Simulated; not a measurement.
**ZnSn3N2: from a guess to a relaxed structure**

The task: take a trial cell of ZnSn3N2 to zero force and stress.

Method: DFT PBE, scalar-relativistic, plane waves, PAW.

1 further run of the same task is left out (it didn't finish).

### Step 1. The system as given

Symmetry: P-6m2, No. 187, hexagonal system. Conventional cell: a = 4.133 Å, b = 4.133 Å, c = 7.725 Å, α = 90.00°, β = 90.00°, γ = 120.00°. Zn (site symmetry -6m2) has 3 Sn at 2.39 Å and 6 N at 3.06 Å as nearest neighbours. Around Sn (site symmetry -6m2) lie 3 Sn at 2.39 Å and 6 N at 3.08 Å. Sn (site symmetry -6m2) is surrounded by 3 Zn at 2.39 Å and 6 N at 3.06 Å. Around N (site symmetry 3m) lie 9 Sn at 3.06 to 3.08 Å and 3 Zn at 3.06 Å.

As a file:

```cif
data_structure
_symmetry_space_group_name_H-M 'P 1'
_symmetry_Int_Tables_number 1
_cell_length_a 4.1332
_cell_length_b 4.1332
_cell_length_c 7.7245
_cell_angle_alpha 90.000
_cell_angle_beta 90.000
_cell_angle_gamma 120.000
_cell_volume 114.28
loop_
_atom_site_label
_atom_site_type_symbol
_atom_site_fract_x
_atom_site_fract_y
_atom_site_fract_z
_atom_site_occupancy
Zn1 Zn 0.00000 0.00000 0.00000 1
Sn1 Sn 0.00000 0.00000 0.50000 1
Sn2 Sn 0.33333 0.66667 0.00000 1
Sn3 Sn 0.33333 0.66667 0.50000 1
N1 N 0.66667 0.33333 0.24807 1
N2 N 0.66667 0.33333 0.75193 1
```

A structure generator made this guess: species swapped into a database cell of Ce2CuGe3 (P-6m2, No. 187), with N on the Ce sites, Zn on the Cu sites and Sn on the Ge sites. The dimensions are guesses.

### Step 2. The guess as it stands, on a coarse mesh

input.yaml

```yaml
crystal:
  lattice:
    - [4.13318001, 0.0, 0.0]
    - [-2.06659001, 3.57943889, 0.0]
    - [0.0, 0.0, 7.72451203]
  atoms:
    - { symbol: Zn, position: [0.0, 0.0, 0.0] }
    - { symbol: Sn, position: [0.0, 0.0, 0.5] }
    - { symbol: Sn, position: [0.33333333, 0.66666667, 0.0] }
    - { symbol: Sn, position: [0.33333333, 0.66666667, 0.5] }
    - { symbol: "N", position: [0.66666667, 0.33333333, 0.248074] }
    - { symbol: "N", position: [0.66666667, 0.33333333, 0.751926] }
basis:
  ecutwfc: 420
kpoints:
  mp_grid: { grid: [6, 6, 2] }
hamiltonian:
  xc: pbe
scf:
  occupations: { method: gaussian, width: 0.1 }
  lower_state_search: "off"
output:
  forces: true
  stress: true
  eigenvalues: true
```

Run with:

```
> dft run input.yaml --threads 1 --pin off --max-ram 2560MiB --backend cpu --events-out ev --progress --plain --runs-dir out
```

The log of the run, shortened:

```text
Warning: RAYON_NUM_THREADS=1 ignored (pool sized by the plan → 1); use --threads N
[...]
Pseudopotentials: kind: paw
Pseudopotential: Zn, paw, valence charge 12, recommended cutoff 420 eV (normal), Zn.paw
Pseudopotential: Sn, paw, valence charge 14, recommended cutoff 420 eV (normal), Sn.paw
Pseudopotential: N, paw, valence charge 5, recommended cutoff 420 eV (normal), N.paw
Functional definition: PBE
[...]
Crystal: 6 atoms, lattice volume = 114.280 Å³
Basis set: ecut = 420 eV, 2221 PW (Γ), exchange–correlation on 60×60×108 points (8 copies of the dense FFT grid, shifted against one another)
Bands: 39, of which v1, the nominal top of the filled ones, is band 32 counted from 1 (31 counted from 0)
Symmetry: 12 space group operations
[...]
SCF converged after 9 iterations
Free energy (F): -22147.149116 eV
[...]
E sigma→0 (E₀):  -22147.131492 eV
Entropy (-TS):   -0.035249 eV (-5.875 meV/atom)
Fermi energy:    9.434245 eV
[...]
--- Forces (eV/Å), atoms counted from 1 ---
  atom   1  Zn    -0.00000000     0.00000000     0.00000000
  atom   2  Sn    -0.00000000     0.00000000     0.00000000
  atom   3  Sn     0.00000000    -0.00000000     0.00000000
  atom   4  Sn     0.00000000    -0.00000000     0.00000000
  atom   5  N      0.00000000     0.00000000    -0.17760471
  atom   6  N     -0.00000000     0.00000000     0.17760471
[...]
--- Stress (GPa, compression-positive) ---
       30.205093       0.000000       0.000000
        0.000000      30.205093       0.000000
        0.000000       0.000000     -10.920112
  P = ⅓ Tr σ = 16.4967 GPa (164.967 kbar)
--- Band table (eV; the first three rows and the last of 14) ---
[...]
```

Run time: 6.4 s. Hardware: 1 thread of Intel Xeon Platinum 8259CL at 2.50GHz (Skylake/Cascade Lake), shared host; peak memory 0.41 GiB.

Read-out: pressure 16.5 GPa, largest force 0.18 eV/Å, gap on this mesh none (metal). A cheap, loose relaxation comes first.

### Step 3. Coarse relaxation

input.yaml, as its differences from that of step 2:

```diff
@@ -25 +25,6 @@
   eigenvalues: true
+relax:
+  adjacent_minimum: "off"
+  f_tol: 0.04
+  max_steps: 70
+  cell: { stress_tol: 0.4 }
```

Run with:

```
> dft run input.yaml --threads 1 --pin off --max-ram 2560MiB --backend cpu --events-out ev --progress --plain --runs-dir out
```

The log of the run:

```text
Warning: RAYON_NUM_THREADS=1 ignored (pool sized by the plan → 1); use --threads N
Engine: dft, x86_64-unknown-linux-gnu
[... 5 set-up lines as earlier in the session ...]
  parameter kappa = 0.804
  parameter beta = 0.06672455060314922
  exchange = pbe_x(kappa = kappa, mu = beta*pi^2/3)
  correlation = pbe_c(beta = beta)
Crystal: 6 atoms, lattice volume = 114.280 Å³
Basis set: ecut = 420 eV, 2221 PW (Γ), exchange–correlation on 60×60×108 points (8 copies of the dense FFT grid, shifted against one another)
Bands: 39, of which v1, the nominal top of the filled ones, is band 32 counted from 1 (31 counted from 0)
[... 1 set-up line as earlier in the session ...]
Space group: P-6m2 (ITA 187), of the structure as read, at distance tolerance 4.9e-5 Å
k-points: 14 of 72 (time reversal used)
Non-local potential: Zn, projectors of the file, l = 0: 2, l = 1: 2, l = 2: 3, l = 3: 1
Non-local potential: Sn, projectors of the file, l = 0: 2, l = 1: 2, l = 2: 2, l = 3: 2
Non-local potential: N, projectors of the file, l = 0: 2, l = 1: 2, l = 2: 1
PAW form: soft (Blöchl's): semilocal exchange-correlation on the pseudo side does not see the compensation charge
PAW one-centre angular grid: Zn, 590 points (default); XC on 64 Gauss nodes
PAW one-centre angular grid: Sn, 590 points (default); XC on 64 Gauss nodes
PAW one-centre angular grid: N, 110 points (default); XC on 64 Gauss nodes
Initial density: superposition of atomic densities (neutral atoms: chi_scale 0, normalization atom), corrected by the library's trained network
Initial wavefunctions: pseudopotential atomic-orbital guess
Functional: x = pbe(κ = 0.804, μ = 0.2195149727645171), c = pbe(β = 0.06672455060314922)
SCF iter   1: F=—  HF=-22147.163073 eV  |F-HF|=—  |Δ(HF+E_count)|=         —  Δρ=7.46e-3  dr2=1.19e-1  ethr=1.77e-3  ⟨swp⟩=8.1  Hψ=2565  notcnv=0
preconditioner: auto → Kerker (q_TF=auto, 2.477 Å⁻¹)  [metal: Δε(μ)=0.073 eV  Ē_g=15.963 eV  σ=0.100 eV  W_gap=0.35  n_scr=36 (ndim 8)  ℏωp=27.8 eV  f_vac=0.000  D(μ)=7.05/eV (n_scr^D=68)]
SCF iter   2: F=—  HF=-22147.155525 eV  |F-HF|=—  |Δ(HF+E_count)|=   7.55e-3  Δρ=3.47e-3  dr2=4.70e-2  ethr=1.86e-4  ⟨swp⟩=1.0  Hψ=658  notcnv=0
SCF iter   3: F=—  HF=-22147.150430 eV  |F-HF|=—  |Δ(HF+E_count)|=   5.09e-3  Δρ=1.61e-3  dr2=6.29e-3  ethr=7.35e-5  ⟨swp⟩=2.0  Hψ=592  notcnv=0
SCF iter   4: F=—  HF=-22147.149558 eV  |F-HF|=—  |Δ(HF+E_count)|=   8.72e-4  Δρ=9.63e-4  dr2=1.57e-3  ethr=9.82e-6  ⟨swp⟩=2.0  Hψ=651  notcnv=0
SCF iter   5: F=—  HF=-22147.149136 eV  |F-HF|=—  |Δ(HF+E_count)|=   4.22e-4  Δρ=2.20e-4  dr2=1.24e-4  ethr=2.45e-6  ⟨swp⟩=2.0  Hψ=681  notcnv=0
SCF iter   6: F=—  HF=-22147.149130 eV  |F-HF|=—  |Δ(HF+E_count)|=   6.39e-6  Δρ=8.25e-5  dr2=1.32e-5  ethr=1.93e-7  ⟨swp⟩=2.3  Hψ=700  notcnv=0
SCF iter   7: F=—  HF=-22147.149116 eV  |F-HF|=—  |Δ(HF+E_count)|=   1.41e-5  Δρ=2.55e-5  dr2=1.03e-6  ethr=2.07e-8  ⟨swp⟩=2.6  Hψ=923  notcnv=0  defer=1
SCF iter   8: F=—  HF=-22147.149116 eV  |F-HF|=—  |Δ(HF+E_count)|=   1.13e-7  Δρ=7.80e-6  dr2=1.07e-7  ethr=1.60e-9  ⟨swp⟩=2.1  Hψ=743  notcnv=0  defer=1
SCF iter   9: F=-22147.149116 eV  HF=-22147.149116 eV  |F-HF|=3.60e-10  |Δ(HF+E_count)|=   9.78e-9  Δρ=2.12e-6  dr2=4.81e-9  ethr=1.56e-10  ⟨swp⟩=10.4  Hψ=2358  notcnv=0
SCF 1 converged in 9 iterations: F = -22147.149116 eV  dr2 = 4.81e-9
relax step   1: F+E_penalty+E_count = -22147.14911590 eV  Δ(F+E_penalty+E_count) = +0.000e0 eV  max|allowed force component| = 1.776e-1 eV/Å  Δτ_max = 0.0000 Å  P = +16.497 GPa  Ω = 114.280 Å³  (9 SCF iters, dr2 threshold 1.00e-7 eV, accepted)
[... from here on, the SCF cycles and remarks between the steps are left out ...]
relax step   2: F+E_penalty+E_count = -22148.76337630 eV  Δ(F+E_penalty+E_count) = -1.614e0 eV  max|allowed force component| = 1.423e-1 eV/Å  Δτ_max = 0.0151 Å  P = +4.910 GPa  Ω = 121.980 Å³  energy of the carried Pulay correction = -9.596e-3 eV  (7 SCF iters, dr2 threshold 6.00e-7 eV, accepted)
relax step   3: F+E_penalty+E_count = -22149.30497626 eV  Δ(F+E_penalty+E_count) = -5.416e-1 eV  max|allowed force component| = 1.508e-1 eV/Å  Δτ_max = 0.0241 Å  P = +2.586 GPa  Ω = 120.875 Å³  energy of the carried Pulay correction = -8.257e-3 eV  (8 SCF iters, dr2 threshold 6.00e-7 eV, accepted)
relax step   4: F+E_penalty+E_count = -22149.60694545 eV  Δ(F+E_penalty+E_count) = -3.020e-1 eV  max|allowed force component| = 1.585e-1 eV/Å  Δτ_max = 0.0694 Å  P = +1.058 GPa  Ω = 119.293 Å³  energy of the carried Pulay correction = -6.318e-3 eV  (8 SCF iters, dr2 threshold 6.00e-7 eV, accepted)
relax step   5: F+E_penalty+E_count = -22149.89376985 eV  Δ(F+E_penalty+E_count) = -2.868e-1 eV  max|allowed force component| = 2.872e-1 eV/Å  Δτ_max = 0.0736 Å  P = +0.720 GPa  Ω = 116.417 Å³  energy of the carried Pulay correction = -2.728e-3 eV  (7 SCF iters, dr2 threshold 6.00e-7 eV, accepted)
relax step   6: F+E_penalty+E_count = -22150.19524750 eV  Δ(F+E_penalty+E_count) = -3.015e-1 eV  max|allowed force component| = 5.841e-1 eV/Å  Δτ_max = 0.0791 Å  P = +0.925 GPa  Ω = 112.824 Å³  energy of the carried Pulay correction = +1.888e-3 eV  (8 SCF iters, dr2 threshold 6.00e-7 eV, accepted)
relax step   7: F+E_penalty+E_count = -22150.77992081 eV  Δ(F+E_penalty+E_count) = -5.847e-1 eV  max|allowed force component| = 2.431e0 eV/Å  Δτ_max = 0.1951 Å  P = +1.633 GPa  Ω = 110.716 Å³  energy of the carried Pulay correction = +4.664e-3 eV  (8 SCF iters, dr2 threshold 6.00e-7 eV, accepted)
relax step   8: F+E_penalty+E_count = -22151.75276383 eV  Δ(F+E_penalty+E_count) = -9.728e-1 eV  max|allowed force component| = 4.092e0 eV/Å  Δτ_max = 0.1902 Å  P = +1.697 GPa  Ω = 110.602 Å³  energy of the carried Pulay correction = +4.815e-3 eV  (8 SCF iters, dr2 threshold 6.00e-7 eV, accepted)
relax step   9: F+E_penalty+E_count = -22152.50368252 eV  Δ(F+E_penalty+E_count) = -7.509e-1 eV  max|allowed force component| = 5.017e0 eV/Å  Δτ_max = 0.1249 Å  P = -2.977 GPa  Ω = 118.387 Å³  energy of the carried Pulay correction = -5.197e-3 eV  (7 SCF iters, dr2 threshold 6.00e-7 eV, accepted)
relax step  10: F+E_penalty+E_count = -22154.53105975 eV  Δ(F+E_penalty+E_count) = -2.027e0 eV  max|allowed force component| = 7.923e0 eV/Å  Δτ_max = 0.1960 Å  P = +0.200 GPa  Ω = 117.742 Å³  energy of the carried Pulay correction = -4.393e-3 eV  (8 SCF iters, dr2 threshold 6.00e-7 eV, accepted)
relax step  11: F+E_penalty+E_count = -22156.01252424 eV  Δ(F+E_penalty+E_count) = -1.481e0 eV  max|allowed force component| = 6.610e0 eV/Å  Δτ_max = 0.1949 Å  P = +13.066 GPa  Ω = 117.842 Å³  energy of the carried Pulay correction = -4.518e-3 eV  (9 SCF iters, dr2 threshold 6.00e-7 eV, accepted)
relax step  12: F+E_penalty+E_count = -22156.37426866 eV  Δ(F+E_penalty+E_count) = -3.617e-1 eV  max|allowed force component| = 4.670e0 eV/Å  Δτ_max = 0.0200 Å  P = -3.841 GPa  Ω = 135.038 Å³  energy of the carried Pulay correction = -2.452e-2 eV  (7 SCF iters, dr2 threshold 6.00e-7 eV, accepted)
relax step  13: F+E_penalty+E_count = -22154.44446452 eV  Δ(F+E_penalty+E_count) = +1.930e0 eV  max|allowed force component| = 2.656e1 eV/Å  Δτ_max = 0.1451 Å  P = -0.464 GPa  Ω = 151.365 Å³  energy of the carried Pulay correction = -4.114e-2 eV  (8 SCF iters, dr2 threshold 6.00e-7 eV, rejected (line search))
relax step  14: F+E_penalty+E_count = -22156.52717359 eV  Δ(F+E_penalty+E_count) = -1.529e-1 eV  max|allowed force component| = 1.286e0 eV/Å  Δτ_max = 0.0001 Å  P = -0.838 GPa  Ω = 131.420 Å³  energy of the carried Pulay correction = -2.054e-2 eV  (9 SCF iters, accepted)
relax step  15: F+E_penalty+E_count = -22156.52558253 eV  Δ(F+E_penalty+E_count) = +1.591e-3 eV  max|allowed force component| = 1.370e0 eV/Å  Δτ_max = 0.0295 Å  P = +0.404 GPa  Ω = 132.391 Å³  energy of the carried Pulay correction = -2.162e-2 eV  (7 SCF iters, dr2 threshold 6.00e-7 eV, rejected (line search))
relax step  16: F+E_penalty+E_count = -22156.54189997 eV  Δ(F+E_penalty+E_count) = -1.473e-2 eV  max|allowed force component| = 7.016e-3 eV/Å  Δτ_max = 0.0140 Å  P = +0.050 GPa  Ω = 131.428 Å³  energy of the carried Pulay correction = -2.055e-2 eV  (8 SCF iters, accepted)
relax step  17: F+E_penalty+E_count = -22157.24620979 eV  Δ(F+E_penalty+E_count) = -7.043e-1 eV  max|allowed force component| = 3.720e-1 eV/Å  Δτ_max = 0.0000 Å  P = +5.189 GPa  Ω = 131.428 Å³  stress off target by 7.95e0 GPa  SCF on the basis re-selected at this cell (its energy is not comparable with the rows above)  (8 SCF iters)
relax step  18: F+E_penalty+E_count = -22157.36312728 eV  Δ(F+E_penalty+E_count) = -1.169e-1 eV  max|allowed force component| = 1.786e-1 eV/Å  Δτ_max = 0.0024 Å  P = +4.319 GPa  Ω = 134.149 Å³  energy of the carried Pulay correction = -3.125e-3 eV  (5 SCF iters, dr2 threshold 6.00e-7 eV, accepted)
relax step  19: F+E_penalty+E_count = -22157.49465244 eV  Δ(F+E_penalty+E_count) = -1.315e-1 eV  max|allowed force component| = 9.868e-5 eV/Å  Δτ_max = 0.0024 Å  P = +3.169 GPa  Ω = 138.150 Å³  energy of the carried Pulay correction = -8.569e-3 eV  (6 SCF iters, dr2 threshold 6.00e-7 eV, accepted)
relax step  20: F+E_penalty+E_count = -22157.61445507 eV  Δ(F+E_penalty+E_count) = -1.198e-1 eV  max|allowed force component| = 1.662e-2 eV/Å  Δτ_max = 0.0022 Å  P = +1.609 GPa  Ω = 144.362 Å³  energy of the carried Pulay correction = -1.934e-2 eV  (7 SCF iters, dr2 threshold 6.00e-7 eV, accepted)
relax step  21: F+E_penalty+E_count = -22157.65591923 eV  Δ(F+E_penalty+E_count) = -4.146e-2 eV  max|allowed force component| = 5.559e-2 eV/Å  Δτ_max = 0.0027 Å  P = +0.266 GPa  Ω = 151.317 Å³  energy of the carried Pulay correction = -3.478e-2 eV  (6 SCF iters, dr2 threshold 6.00e-7 eV, accepted)
relax step  22: F+E_penalty+E_count = -22157.65413290 eV  Δ(F+E_penalty+E_count) = +1.786e-3 eV  max|allowed force component| = 6.832e-2 eV/Å  Δτ_max = 0.0010 Å  P = -0.039 GPa  Ω = 152.906 Å³  energy of the carried Pulay correction = -3.835e-2 eV  (6 SCF iters, dr2 threshold 1.93e-7 eV, accepted)
relax step  23: F+E_penalty+E_count = -22157.65445330 eV  Δ(F+E_penalty+E_count) = -3.204e-4 eV  max|allowed force component| = 1.702e-4 eV/Å  Δτ_max = 0.0007 Å  P = -0.004 GPa  Ω = 152.794 Å³  energy of the carried Pulay correction = -3.809e-2 eV  (4 SCF iters, dr2 threshold 2.92e-7 eV, accepted)
relax step  24: F+E_penalty+E_count = -22157.70015105 eV  Δ(F+E_penalty+E_count) = -4.570e-2 eV  max|allowed force component| = 1.286e-2 eV/Å  Δτ_max = 0.0000 Å  P = +0.125 GPa  Ω = 152.794 Å³  stress off target by 2.31e-1 GPa  SCF on the basis re-selected at this cell (its energy is not comparable with the rows above)  (7 SCF iters)
basis re-selected at this cell: Δ(F+E_penalty+E_count) = -4.570e-2 eV, ΔP = +0.129 GPa vs the last step (what re-selecting the basis moved, of the pressure what is left beyond the Pulay correction that the steps carried, after the strain that the cell walked since its last selection, with what the two solves' SCF thresholds leave and, on support functions, any second-order correction that the steps lacked; it is no measure of the basis error at this ecutwfc). The dense FFT grid was sized anew with the basis: this SCF ran on 40×40×40 points, the steps before it on 36×36×40, so part of this shift can come from that change (see relax.cell in the input reference). This SCF's stress stands 2.31e-1 GPa from its target on what of the cell is left free (relax.cell.stress_tol is 4.00e-1 GPa) and its largest allowed force component is 1.29e-2 eV/Å (relax.f_tol is 4.00e-2 eV/Å): within both
SCF converged after 7 iterations
Free energy (F): -22157.700151 eV
Harris-Foulkes:  -22157.700151 eV  (|F-HF|=1.31e-10)
Internal energy: -22157.684650 eV  (E = F + TS)
E sigma→0 (E₀):  -22157.692400 eV
Entropy (-TS):   -0.015501 eV (-2.584 meV/atom)
Fermi energy:    6.493674 eV
--- Per-component energies (eV) ---
  E_band       = -450.452378
  E_kinetic    = 938.314685
  E_local      = -5779.311835  (includes V_loc(G=0)·N_el)
  E_nonlocal   = 609.750748
  E_hartree    = 2878.371145
  E_xc         = -1398.452300
  E_vxc        = -483.104474  (∫ρ·V_xc dr)
  E_paw        = -14486.181370  (= ΣΔE_a)
  E_vpaw       = -1492.843954  (= ΣTr[D̂ρ^β])
  E_aug_tail   = -0.000178  (compensation charges beyond the density's cutoff)
  E_ewald      = -4920.175546
  E_smearing   = -0.015501  (= −TS)
  E_closure    = -0.000000  (closes the sum)
  Σ components = -22157.700151   (vs F -22157.700151, Δ=0.00e0)
--- Forces (eV/Å), atoms counted from 1 ---
  atom   1  Zn     0.00000000    -0.00000000     0.00000000
  atom   2  Sn    -0.00000000     0.00000000    -0.00000000
  atom   3  Sn     0.00000000     0.00000000    -0.00000000
  atom   4  Sn     0.00000000     0.00000000     0.00000000
  atom   5  N     -0.00000000     0.00000000    -0.01285789
  atom   6  N     -0.00000000     0.00000000     0.01285789
  max |Σ_I F_I| component: 8.10e-17 eV/Å
--- Stress (GPa, compression-positive) ---
        0.230829      -0.000000       0.000000
       -0.000000       0.230829      -0.000000
        0.000000      -0.000000      -0.085841
  P = ⅓ Tr σ = 0.1253 GPa (1.253 kbar)
--- Band table (eV; the first three rows and the last of 14) ---
  k-point 0: bands = ["-17.5108", "-15.2913", "-15.0474", "-15.0474", "-14.9700", "-14.9700", "-14.8606", "-14.8606", "-14.8133", "-14.8133", "-14.6913", "-14.5397", "-14.5397", "-14.4624", "-14.4624", "-14.4582", "-3.0663", "-2.9109", "-1.2572", "-1.2572", "-0.3214", "0.1419", "0.1419", "0.1664", "0.1664", "0.4821", "1.1883", "2.3922", "3.3265", "4.7353", "4.7353", "6.7458", "7.0372", "7.8974", "7.8974", "8.1812", "8.1812", "8.5893", "8.5893"]
[... 3 lines left out ...]
--- Relaxed structure (22 steps of the walk, 20 accepted, 2 SCFs on fresh bases) ---
  F+E_penalty+E_count = -22157.70015105 eV   max|allowed force component| = 1.286e-2 eV/Å   (the final SCF, on the basis selected at the relaxed cell)
  cell:  # Å, volume = 152.7939 Å³
    - [5.555640421878815, 3.880245209828017e-9, 0.0]
    - [-2.777820214299798, 4.811325737698627, 0.0]
    - [0.0, 0.0, 5.716196441381905]
  atoms:
    - { symbol: Zn, position: [-4.535463618481561e-34, -1.2465375231561777e-33, 5.988636241752976e-19] }
    - { symbol: Sn, position: [7.550296034264227e-34, -1.1980566537567178e-33, 0.5] }
    - { symbol: Sn, position: [0.33333333333333326, 0.6666666666666666, 5.988636241752976e-19] }
    - { symbol: Sn, position: [0.33333333333333326, 0.6666666666666666, 0.5] }
    - { symbol: N, position: [0.6666666666666666, 0.33333333333333326, 0.09714242776347701] }
    - { symbol: N, position: [0.6666666666666666, 0.33333333333333326, 0.9028575722365229] }
```

Wall time 4 min (1 thread of Intel Xeon Platinum 8259CL at 2.50GHz (Skylake/Cascade Lake), shared host); peak memory 0.44 GiB.

The steps of the relaxation:

| step | energy from step 1 (eV/cell) | largest force component (eV/Å) | pressure (GPa) | volume (Å³) |
| --- | --- | --- | --- | --- |
| 1 | 0.0000 | 0.1776 | 16.50 | 114.28 |
| 2 | -1.6143 | 0.1423 | 4.91 | 121.98 |
| 3 | -2.1559 | 0.1508 | 2.59 | 120.88 |
| 4 | -2.4578 | 0.1585 | 1.06 | 119.29 |
| 5 | -2.7447 | 0.2872 | 0.72 | 116.42 |
| 6 | -3.0461 | 0.5841 | 0.92 | 112.82 |
| 7 | -3.6308 | 2.4309 | 1.63 | 110.72 |
| 8 | -4.6036 | 4.0919 | 1.70 | 110.60 |
| 9 | -5.3546 | 5.0169 | -2.98 | 118.39 |
| 10 | -7.3819 | 7.9230 | 0.20 | 117.74 |
| 11 | -8.8634 | 6.6096 | 13.07 | 117.84 |
| 12 | -9.2252 | 4.6697 | -3.84 | 135.04 |
| 13 | -7.2953 | 26.5567 | -0.46 | 151.36 |
| 14 | -9.3781 | 1.2864 | -0.84 | 131.42 |
| 15 | -9.3765 | 1.3703 | 0.40 | 132.39 |
| 16 | -9.3928 | 0.0070 | 0.05 | 131.43 |
| 17 | -10.0971 | 0.3720 | 5.19 | 131.43 |
| 18 | -10.2140 | 0.1786 | 4.32 | 134.15 |
| 19 | -10.3455 | 0.0001 | 3.17 | 138.15 |
| 20 | -10.4653 | 0.0166 | 1.61 | 144.36 |
| 21 | -10.5068 | 0.0556 | 0.27 | 151.32 |
| 22 | -10.5050 | 0.0683 | -0.04 | 152.91 |
| 23 | -10.5053 | 0.0002 | 0.00 | 152.79 |
| 24 | -10.5510 | 0.0129 | 0.13 | 152.79 |

Step 1 is the start. Steps 17, 24 each repeat the geometry before them on a plane-wave basis chosen anew, so the energy can jump there without any move. Steps 13, 15 were tried and not accepted. The walk judges its steps with a correction for the finite basis (Pulay term) that this column leaves out, so accepted steps can climb here and lower ones be refused.

|  | before | after | change |
| --- | --- | --- | --- |
| a (Å) | 4.133 | 5.556 | +34.4 % |
| b (Å) | 4.133 | 5.556 | +34.4 % |
| c (Å) | 7.725 | 5.716 | -26.0 % |
| volume (Å³/atom) | 19.05 | 25.47 | +33.7 % |
| shortest distance (Å) | 2.386 | 1.111 | -53.5 % |
| space group (0.01 Å) | P-6m2 | P-6m2 | same |

Forces and stress were held to the start's 12 operations: a distortion of lower symmetry was not tested.

[end of part 1 of 4]
